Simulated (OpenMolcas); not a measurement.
# Tm²⁺ among point charges: CASSCF and CASPT2 levels and susceptibility

How does a field of 8 point charges split the states of Tm²⁺, and what χT follows?

Method: state-averaged CASSCF and CASPT2, spin-orbit coupling by RASSI with atomic mean-field integrals. Code: OpenMolcas 26.06.

**1. The system**

| Item | Value |
| --- | --- |
| Species | Tm²⁺ (thulium, Z = 69, 67 electrons) |
| Basis | ANO-RCC-VTZP [8s7p5d3f2g1h], 104 functions |
| Scalar Hamiltonian | DKH2, point nucleus |
| Inactive shells | 1s 2s 2p 3s 3p 3d 4s 4p 4d 5s 5p |
| Active space | 13 electrons in 7 orbitals (4f) |
| Some configurations of this space | 4f¹³ |
| Orbitals | optimised for the highest spin of each parity, averaged over all roots |

Outer shells as boxes (Hund's rule):

4f13
```
4f [↑↓][↑↓][↑↓][↑↓][↑↓][↑↓][↑ ]
```

The ion sits among 8 point charges of -0.5 e arranged as a hexagonal bipyramid (D6h), 2.51 Å from the ion, with the axial distance 2.610 Å.

Each step is its own input file, run in one work folder so that later steps find the files of earlier ones. Labels, J, g values, rates, χT and fits are worked out afterwards by a script from the matrices that RASSI stores. The input lists half of the charges; inversion (Group=XYZ) makes the rest.

**2. Basis and integrals**

The input, a.inp:

```
&GATEWAY
Coord
1

Tm 0.0 0.0 0.0
Basis=ANO-RCC-VTZP
Group=XYZ
NoMove
AngMom=0.0 0.0 0.0
AMFI
XField
4 Angstrom 0
2.510000 0.000000 0.000000 -0.500000
1.255000 2.173724 0.000000 -0.500000
1.255000 -2.173724 0.000000 -0.500000
0.000000 0.000000 2.610400 -0.500000
&SEWARD
```

Started as:

```
> OMP_NUM_THREADS=1 MOLCAS_MEM=2252 MOLCAS_PROJECT=a pymolcas a.inp > a.log
```

The log of the run:

```text
Basis set label: TM.ANO-RCC...8S7P5D3F2G1H.

      Electronic valence basis set:
      ------------------
      Associated Effective Charge  69.000000 au
      Associated Actual Charge     69.000000 au
      Nuclear Model: Point charge

      Shell  nPrim  nBasis  Cartesian Spherical Contaminant
         s      25       8        X
         p      22       7        X
         d      15       5                 X
         f      11       3                 X
         g       4       2                 X
         h       2       1                 X
                  Relativistic Douglas-Kroll-Hess integrals:
                    - DKH order of Hamiltonian: 2
                    - DKH order of Properties : 0
                  Atomic mean-field integrals
```

**3. CASSCF: doublets of odd parity, 7 roots**

The input, a.inp:

```
&RASSCF
FileOrb=start.orb
Symmetry=2
Spin=2
nActEl=13 0 0
Inactive=15 12
Ras2=0 7
CIRoot=7 7 1
SDav=7
CIMx=300
Iter=120 100
PrWF=0.3
OrbListing=Nothing
MaxOrb=0
>>> COPY $Project.JobIph JOB001
```

start.orb holds the contracted functions of the basis, ordered by shell, or the orbitals of the step before.

The log of the run:

```text
Wave function specifications:
      -----------------------------

      Number of closed shell electrons          54
      Number of electrons in active shells      13
      Max number of holes in RAS1 space          0
      Max nr of electrons in RAS3 space          0
      Number of inactive orbitals               27
      Number of active orbitals                  7
      Number of secondary orbitals              70
      Spin quantum number                      0.5
      State symmetry                             2
Orbital specifications:
      -----------------------

      Symmetry species                           1   2
                                                ag  au
      Frozen orbitals                            0   0
      Inactive orbitals                         15  12
      Active orbitals                            0   7
      RAS1 orbitals                              0   0
      RAS2 orbitals                              0   7
      RAS3 orbitals                              0   0
      Secondary orbitals                        36  34
      Deleted orbitals                           0   0
      Number of basis functions                 51  53
      Number of CSFs                             7
      Number of root(s) required                 7
      Iter CI   SX   CI       RASSCF       Energy    max ROT     max BLB   max BLB  Level Ln srch  Step   QN
          iter iter root      energy       change     param      element    value   shift minimum  type update
 Nr of preliminary CI iterations:   1
      Total energies have been shifted. Add               -13000.00 au
        1   1   15    0  -555.75809257    0.00E+00  -2.38E-02   15  31 2 -1.20E-01*  0.00   0.00    SX    NO
        2   1   13    0  -555.74759798    1.05E-02* -3.33E-02   19  35 2  1.88E-01*  0.00   0.00    SX    NO
        3   1   16    0  -555.71992455    2.77E-02* -5.19E-02   14  30 2 -2.78E-01*  0.00   0.00    SX    NO
        4   1   12    0  -555.64948353    7.04E-02* -7.06E-02   14  30 2  4.46E-01*  0.00   0.00    SX    NO
        5   1   15    0  -555.55874177    9.07E-02* -4.57E-02   14  30 2 -5.66E-01*  0.14   0.42    SX   YES
        6   1   13    0  -555.76441741   -2.06E-01*  8.05E-03   14  30 2  8.90E-02*  0.00   0.87    QN   YES
        7   1   12    0  -555.76924865   -4.83E-03* -1.43E-03   14  30 2 -1.65E-02*  0.00   0.85    QN   YES
        8   1    9    0  -555.76945480   -2.06E-04* -1.56E-04   15  38 2  1.09E-03*  0.00   0.97    QN   YES
        9   1    8    0  -555.76945624   -1.45E-06* -3.94E-05   12  22 2 -1.17E-04*  0.00   1.04    QN   YES
       10   1    6    0  -555.76945628   -3.83E-08*  4.59E-06   15  17 1  1.95E-05   0.00   1.08    QN   YES
       11   1    3    0  -555.76945628   -6.04E-10  -1.82E-06   11  25 1  2.02E-06   0.00   1.04    QN   YES
      Convergence after 11 iterations
       12   1    3    0  -555.76945628    1.46E-11  -1.82E-06   15  24 2 -2.87E-07   0.00   1.04    QN   YES
      Natural orbitals and occupation numbers for root  1
      sym 2:   1.000000   2.000000   2.000000   2.000000   2.000000   2.000000   2.000000
      Natural orbitals and occupation numbers for root  2
      sym 2:   1.000000   2.000000   2.000000   2.000000   2.000000   2.000000   2.000000
      Natural orbitals and occupation numbers for root  3
      sym 2:   2.000000   2.000000   2.000000   2.000000   2.000000   1.000000   2.000000
::    RASSCF root number  1 Total energy: -13555.77111641
::    RASSCF root number  2 Total energy: -13555.77094524
::    RASSCF root number  3 Total energy: -13555.76911066
::    RASSCF root number  4 Total energy: -13555.76911066
::    RASSCF root number  5 Total energy: -13555.76865165
::    RASSCF root number  6 Total energy: -13555.76865165
::    RASSCF root number  7 Total energy: -13555.76860770
```

**4. State interaction with spin-orbit coupling**

The input, a.inp:

```
&RASSI
NrOfJobIphs=1 7
1 2 3 4 5 6 7
IphNames
JOB001
EJob
SpinOrbit
DIPRint=1.0
SOCoupling=1000.0
Subsets=2
Property=9
'ANGMOM' 1 'ANGMOM' 2 'ANGMOM' 3 'MLTPL  1' 1 'MLTPL  1' 2 'MLTPL  1' 3
'AMFI' 1 'AMFI' 2 'AMFI' 3
SOProperty=3
'ANGMOM' 1 'ANGMOM' 2 'ANGMOM' 3
```

The log of the run:

```text
SPIN-FREE ENERGIES:
  (Shifted by EMIN (a.u.) =     -13555.7711164149)

 SF State       Relative EMIN(au)   Rel lowest level(eV)    D:o, cm**(-1)      L_eff

     1             0.0000000000        0.0000000000              0.0000         3.0
     2             0.0001711756        0.0046579250             37.5687         3.0
     3             0.0020057543        0.0545793552            440.2122         3.0
     4             0.0020057543        0.0545793552            440.2122         3.0
     5             0.0024647623        0.0670695989            540.9528         3.0
     6             0.0024647623        0.0670695989            540.9528         3.0
     7             0.0025087133        0.0682655668            550.5989         3.0
     Dipole printing threshold changed to   1.00000000E+00
Eigenvalues of complex Hamiltonian:
   -----------------------------------
  (Shifted by EMIN (a.u.) =     -13555.7711164149)

 SO State       Relative EMIN(au)   Rel lowest level(eV)    D:o, cm**(-1)     J-value

     1            -0.0172378801        0.0000000000              0.0000         1.4
     2            -0.0172378801        0.0000000000              0.0000         1.4
     3            -0.0155746996        0.0452574467            365.0259         2.6
     4            -0.0155746996        0.0452574467            365.0259         2.6
     5            -0.0149575547        0.0620508146            500.4736         3.2
     6            -0.0149575547        0.0620508146            500.4736         3.2
     7            -0.0147999256        0.0663401198            535.0692         3.5
     8            -0.0147999256        0.0663401198            535.0692         3.5
     9             0.0234622766        1.1075076829           8932.6519         1.2
    10             0.0234622766        1.1075076829           8932.6519         1.2
    11             0.0251910856        1.1545509741           9312.0816         2.1
    12             0.0251910856        1.1545509741           9312.0816         2.1
    13             0.0255376199        1.1639806528           9388.1371         2.5
    14             0.0255376199        1.1639806528           9388.1371         2.5
Weights of the five most important spin-orbit-free states for each spin-orbit state.

 SO State  Total energy (au)           Spin-free states, spin, and weights
 -------------------------------------------------------------------------------------------------------
    1        -0.017238       1 0.5  0.5099    2 0.5  0.4898    3 0.5  0.0002    4 0.5  0.0002    5 0.5  0.0000
    2        -0.017238       1 0.5  0.5099    2 0.5  0.4898    3 0.5  0.0002    4 0.5  0.0002    5 0.5  0.0000
    3        -0.015575       3 0.5  0.4223    4 0.5  0.4223    2 0.5  0.0860    1 0.5  0.0694    7 0.5  0.0000
    4        -0.015575       3 0.5  0.4223    4 0.5  0.4223    2 0.5  0.0860    1 0.5  0.0694    7 0.5  0.0000
    5        -0.014958       5 0.5  0.3548    6 0.5  0.3548    4 0.5  0.1452    3 0.5  0.1452    7 0.5  0.0000
    6        -0.014958       5 0.5  0.3548    6 0.5  0.3548    4 0.5  0.1452    3 0.5  0.1452    7 0.5  0.0000
    7        -0.014800       7 0.5  0.5709    6 0.5  0.2145    5 0.5  0.2145    3 0.5  0.0000    4 0.5  0.0000
    8        -0.014800       7 0.5  0.5709    6 0.5  0.2145    5 0.5  0.2145    3 0.5  0.0000    4 0.5  0.0000
    9         0.023462       2 0.5  0.4242    1 0.5  0.4207    3 0.5  0.0775    4 0.5  0.0775    7 0.5  0.0000
   10         0.023462       2 0.5  0.4242    1 0.5  0.4207    3 0.5  0.0775    4 0.5  0.0775    7 0.5  0.0000
   11         0.025191       4 0.5  0.3548    3 0.5  0.3548    5 0.5  0.1452    6 0.5  0.1452    7 0.5  0.0000
   12         0.025191       4 0.5  0.3548    3 0.5  0.3548    5 0.5  0.1452    6 0.5  0.1452    7 0.5  0.0000
```

These steps: 3.1 s of run time, 1 thread, shared host.

Spin-free states:

| state | degeneracy | E (cm-1) | free-ion L (%) |
| --- | --- | --- | --- |
| doublet | 1 | 0 | F (100) |
| doublet | 1 | 38 | F (100) |
| doublet | 2 | 440 | F (100) |
| doublet | 2 | 541 | F (100) |
| doublet | 1 | 551 | F (100) |

With spin-orbit coupling:

| E (cm-1) | Degeneracy | 2S+1 | J | abs mJ (%) | g |
| --- | --- | --- | --- | --- | --- |
| 0.0 | 2 | 2 | 3.50 | 7/2 (100) | 0.13 0.13 8.00 |
| 365.0 | 2 | 2 | 3.50 | 5/2 (100) | 0.13 0.13 5.69 |
| 500.5 | 2 | 2 | 3.50 | 3/2 (100) | 0.00 0.00 3.42 |
| 535.1 | 2 | 2 | 3.50 | 1/2 (100) | 1.14 4.57 4.57 |
| 8933 | 2 | 2 | 2.50 | 5/2 (100) | 0.00 0.00 4.31 |
| 9312 | 2 | 2 | 2.50 | 3/2 (100) | 0.00 0.00 2.58 |
| 9388 | 2 | 2 | 2.50 | 1/2 (100) | 0.86 2.57 2.57 |

Principal g values are given for doublets only; a zero marks a field direction without first-order Zeeman splitting.

Powder χT (cm³ K/mol): 2.00 at 2 K, 2.01 at 5 K, 2.02 at 10 K, 2.04 at 20 K, 2.11 at 50 K, 2.22 at 100 K, 2.31 at 150 K, 2.38 at 200 K, 2.44 at 250 K, 2.47 at 300 K.

Stevens parameters of the J = 7/2 multiplet, 535 cm⁻¹ wide (cm⁻¹): B20 = -1.512e+01, B40 = -7.727e-02, B60 = 2.862e-05, B66 = 8.074e-03.

Orbitals of the lowest block (energies include the constant potential of the surroundings):

| shell | space | energy (hartree) | mean occupation | ⟨r²⟩ (bohr²) |
| --- | --- | --- | --- | --- |
| 1s | inactive | -2189.7519 | 2.000 | 0.000516 |
| 2s | inactive | -374.1572 | 2.000 | 0.00843 |
| 2p | inactive | -331.1883 | 6.000 | 0.00688 |
| 3s | inactive | -85.8845 | 2.000 | 0.0555 |
| 3p | inactive | -72.5349 | 6.000 | 0.0558 |
| 3d | inactive | -55.5484 | 10.000 | 0.0468 |
| 4s | inactive | -17.6566 | 2.000 | 0.281 |
| 4p | inactive | -13.1594 | 6.000 | 0.318 |
| 4d | inactive | -6.9751 | 10.000 | 0.383 |
| 4f | RAS2 |  | 13.000 | 0.786 |
| 5s | inactive | -2.0538 | 2.000 | 1.78 |
| 5p | inactive | -0.9126 | 6.000 | 2.49 |

**5. CASPT2: IPEA 0.25, imaginary shift 0.1 (closed shells correlated: 5s 5p)**

The input, a.inp:

```
>>> COPY JOB001 $Project.JobIph
&CASPT2
Multistate=7 1 2 3 4 5 6 7
NoMult
Frozen=14 9
IPEA=0.25
Imaginary=0.1
MaxIter=60
WThr=0.0 0.3 0.05
PrWF=0.5
NoMix
```

Started as:

```
> OMP_NUM_THREADS=1 MOLCAS_MEM=2252 MOLCAS_PROJECT=a pymolcas a.inp > a.log
```

The log of the run:

```text
Orbital specifications:
      -----------------------

      Symmetry species                           1   2
                                                ag  au
      Frozen orbitals                           14   9
      Inactive orbitals                          1   3
      Active orbitals                            0   7
      Secondary orbitals                        36  34
      Deleted orbitals                           0   0
      Number of basis functions                 51  53
Type of calculation                        SS-CASPT2
      Fock operator                              state-specific
      IPEA shift                                 0.25
      Real shift                                 0.00
      Imaginary shift                            0.10
      The input orbitals will be transformed to quasi-canonical
Reference energy:      -13555.7711164149
      E2 (Non-variational):      -1.2579029713
      Shift correction:          -0.0003836155
      E2 (Variational):          -1.2582865868
      Total energy:          -13557.0294030017
      Residual norm:              0.0000001079
      Reference weight:           0.85078
      Contributions to the CASPT2 correlation energy
      Active & Virtual Only:         -0.6923227112
      One Inactive Excited:          -0.3976917215
      Two Inactive Excited:          -0.1678885386
Reference energy:      -13555.7709452393
      E2 (Non-variational):      -1.2577819164
      Shift correction:          -0.0003836673
      E2 (Variational):          -1.2581655836
      Total energy:          -13557.0291108229
      Residual norm:              0.0000001103
      Reference weight:           0.85079
      Contributions to the CASPT2 correlation energy
      Active & Virtual Only:         -0.6922353295
      One Inactive Excited:          -0.3976560017
      Two Inactive Excited:          -0.1678905852
::    CASPT2 Root  1     Total energy: -13557.02940300
::    CASPT2 Root  2     Total energy: -13557.02911082
::    CASPT2 Root  3     Total energy: -13557.02656241
::    CASPT2 Root  4     Total energy: -13557.02656119
::    CASPT2 Root  5     Total energy: -13557.02660561
::    CASPT2 Root  6     Total energy: -13557.02660599
::    CASPT2 Root  7     Total energy: -13557.02637686
```

Time for this run: 3.1 s (1 thread, shared host).

SS-CASPT2: lowest energy less the reference's lowest, -1.2583 hartree; reference weights 0.851.

States without spin-orbit coupling:

| state | degeneracy | E (cm-1) | free-ion L (%) |
| --- | --- | --- | --- |
| doublet | 1 | 0 | F (100) |
| doublet | 1 | 64 | F (100) |
| doublet | 2 | 614 | F (100) |
| doublet | 2 | 624 | F (100) |
| doublet | 1 | 664 | F (100) |

With spin-orbit coupling:

| E (cm-1) | Degeneracy | 2S+1 | J | abs mJ (%) | g |
| --- | --- | --- | --- | --- | --- |
| 0 | 2 | 2 | 3.50 | 7/2 (100) | 0.16 0.16 7.99 |
| 510 | 2 | 2 | 3.50 | 5/2 (100) | 0.16 0.16 5.67 |
| 590 | 2 | 2 | 3.50 | 3/2 (100) | 0.00 0.00 3.43 |
| 620 | 2 | 2 | 3.50 | 1/2 (100) | 1.14 4.57 4.57 |
| 8960 | 2 | 2 | 2.50 | 5/2 (100) | 0.01 0.01 4.32 |
| 9450 | 2 | 2 | 2.50 | 3/2 (100) | 0.00 0.00 2.57 |
| 9470 | 2 | 2 | 2.50 | 1/2 (100) | 0.86 2.57 2.57 |

Powder χT (cm³ K/mol): 2.00 at 2 K, 2.01 at 5 K, 2.02 at 10 K, 2.03 at 20 K, 2.08 at 50 K, 2.16 at 100 K, 2.24 at 150 K, 2.31 at 200 K, 2.37 at 250 K, 2.42 at 300 K.

**6. The methods side by side**

A. CASSCF
B. SS-CASPT2, IPEA 0.25, imaginary shift 0.1 (closed shells correlated: 5s 5p)

| method | ground state | first state of that spin (cm-1) | first gap with spin-orbit (cm-1) | χT at 300 K |
| --- | --- | --- | --- | --- |
| A | doublet | doublet 37.57 | 365.0 | 2.47 |
| B | doublet | doublet 64.13 | 508.7 | 2.42 |

**7. Results**

```
                                            quantity                                                                        value
                                              method  SS-CASPT2, IPEA 0.25, imaginary shift 0.1 (closed shells correlated: 5s 5p)
                              spin-free ground state                                          doublet, 1-fold in its orbital part
first state of the same spin within the active space                                                         doublet at 64.1 cm⁻¹
                                        lowest level                                                 2-fold, g = 0.16, 0.16, 7.99
                                          next level                                                                   508.7 cm⁻¹
                                         χT at 300 K                                                               2.42 cm³ K/mol
                           effective moment at 300 K                                                                      4.40 μB
```

Cost by method:

| method | time of its own steps | time with the reference |
| --- | --- | --- |
| A. CASSCF | 3.1 s | 3.1 s |
| B. SS-CASPT2, IPEA 0.25, imaginary shift 0.1, +5s 5p | 3.1 s | 6.2 s |

Times are of one thread on a shared host.

In words: The spin-free ground state (doublet) comes to 100 % from free-ion F terms and keeps the highest spin of the shell. Point charges carry no covalency, so the field is a model and not that of real ligands.

Run times: two timed runs behind this needed 3.1 s of wall time each, on one thread (processor not recorded).
